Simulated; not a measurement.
**Ti2SnC: from the listed structure to its properties**

The task, for Ti2SnC: relax cell and atoms and see whether it has a gap, which orbitals make up the states near it and how charge is shared.

Program: an electronic-structure code. Level of theory: DFT r2SCAN, scalar-relativistic, plane waves, PAW. These are calculated values, not measurements.

### 1 The system as given

It takes space group P6_3/mmc (No. 194, hexagonal). The conventional cell has a = 3.170 Å, b = 3.170 Å, c = 13.695 Å, α = 90.00°, β = 90.00°, γ = 120.00°. Ti (site symmetry 3m) has 3 C at 2.14 Å as nearest neighbours. Around Sn (site symmetry -6m2) lie 6 Ti at 2.95 Å and 6 Sn at 3.17 Å. C (site symmetry -3m) is surrounded by 6 Ti at 2.14 Å.

Coordinates:

```xyz
8
Lattice="3.1702 0.0000 0.0000 -1.5851 2.7455 0.0000 0.0000 0.0000 13.6952" Properties=species:S:1:pos:R:3 pbc="T T T"
Ti    0.0000    1.8303    1.1140
Ti    0.0000    1.8303    5.7336
Ti    1.5851    0.9152    7.9616
Ti    1.5851    0.9152   12.5812
Sn    0.0000    1.8303   10.2714
Sn    1.5851    0.9152    3.4238
C     0.0000    0.0000    0.0000
C     0.0000    0.0000    6.8476
```

Source of the structure: the Materials Project (structure only).

### 2 Quick check of gap, pressure and forces

Contents of input.yaml:

```yaml
crystal:
  lattice:
    - [3.170173017, 0.0, 0.0]
    - [-1.5850865085, 2.7454503671, 0.0]
    - [0.0, 0.0, 13.6952021]
  atoms:
    - { symbol: Ti, position: [0.33333333, 0.66666667, 0.08134366] }
    - { symbol: Ti, position: [0.33333333, 0.66666667, 0.41865634] }
    - { symbol: Ti, position: [0.66666667, 0.33333333, 0.58134366] }
    - { symbol: Ti, position: [0.66666667, 0.33333333, 0.91865634] }
    - { symbol: Sn, position: [0.33333333, 0.66666667, 0.75] }
    - { symbol: Sn, position: [0.66666667, 0.33333333, 0.25] }
    - { symbol: C, position: [0.0, 0.0, 0.0] }
    - { symbol: C, position: [0.0, 0.0, 0.5] }
basis:
  ecutwfc: 500
kpoints:
  mp_grid: { grid: [6, 6, 2] }
hamiltonian:
  xc: r2scan
scf:
  occupations: { method: gaussian, width: 0.1 }
output:
  forces: true
  stress: true
  eigenvalues: true
```

The run is started by

```sh
dft run input.yaml --threads 2 --pin off --max-ram 5120MiB --backend cpu --events-out ev --progress --plain --runs-dir out
```

The log of the run (excerpt; [...] marks lines left out):

```text
Warning: RAYON_NUM_THREADS=2 ignored (pool sized by the plan → 2); use --threads N
[...]
Pseudopotentials: kind: paw
Pseudopotential: Ti, paw, valence charge 12, recommended cutoff 500 eV (meta_gga), Ti.paw
Pseudopotential: Sn, paw, valence charge 14, recommended cutoff 500 eV (meta_gga), Sn.paw
Pseudopotential: C, paw, valence charge 4, recommended cutoff 500 eV (meta_gga), C.paw
Functional definition: r2SCAN
[...]
Crystal: 8 atoms, lattice volume = 119.197 Å³
Basis set: ecut = 500 eV, 3043 PW (Γ), exchange–correlation on 96×96×400 points (64 copies of the dense FFT grid, shifted against one another)
Bands: 51, of which v1, the nominal top of the filled ones, is band 42 counted from 1 (41 counted from 0)
[...]
Entropy (-TS):   -0.017016 eV (-2.127 meV/atom)
Fermi energy:    14.501830 eV
[...]
--- Forces (eV/Å), atoms counted from 1 ---
  atom   1  Ti     0.00000000     0.00000000    -0.21883295
  atom   2  Ti     0.00000000     0.00000000     0.21883295
  atom   3  Ti     0.00000000    -0.00000000    -0.21883295
  atom   4  Ti     0.00000000    -0.00000000     0.21883295
  atom   5  Sn     0.00000000     0.00000000     0.00000000
  atom   6  Sn    -0.00000000    -0.00000000     0.00000000
  atom   7  C      0.00000000     0.00000000     0.00000000
  atom   8  C      0.00000000    -0.00000000     0.00000000
[...]
--- Stress (GPa, compression-positive) ---
        0.013510      -0.000000       0.000000
        0.000000       0.013510       0.000000
        0.000000       0.000000      -1.033354
  P = ⅓ Tr σ = -0.3354 GPa (-3.354 kbar)
--- Band table (eV; the first three rows and the last of 14) ---
[...]
```

It took 6.6 s on 2 threads of Arm Neoverse V1, shared host; peak memory 0.68 GiB.

The probe gives pressure -0.3 GPa, largest force 0.22 eV/Å, gap on this mesh none (metal). By this gap the next run takes a mesh of 12×12×4.

[end of part 1 of 3]
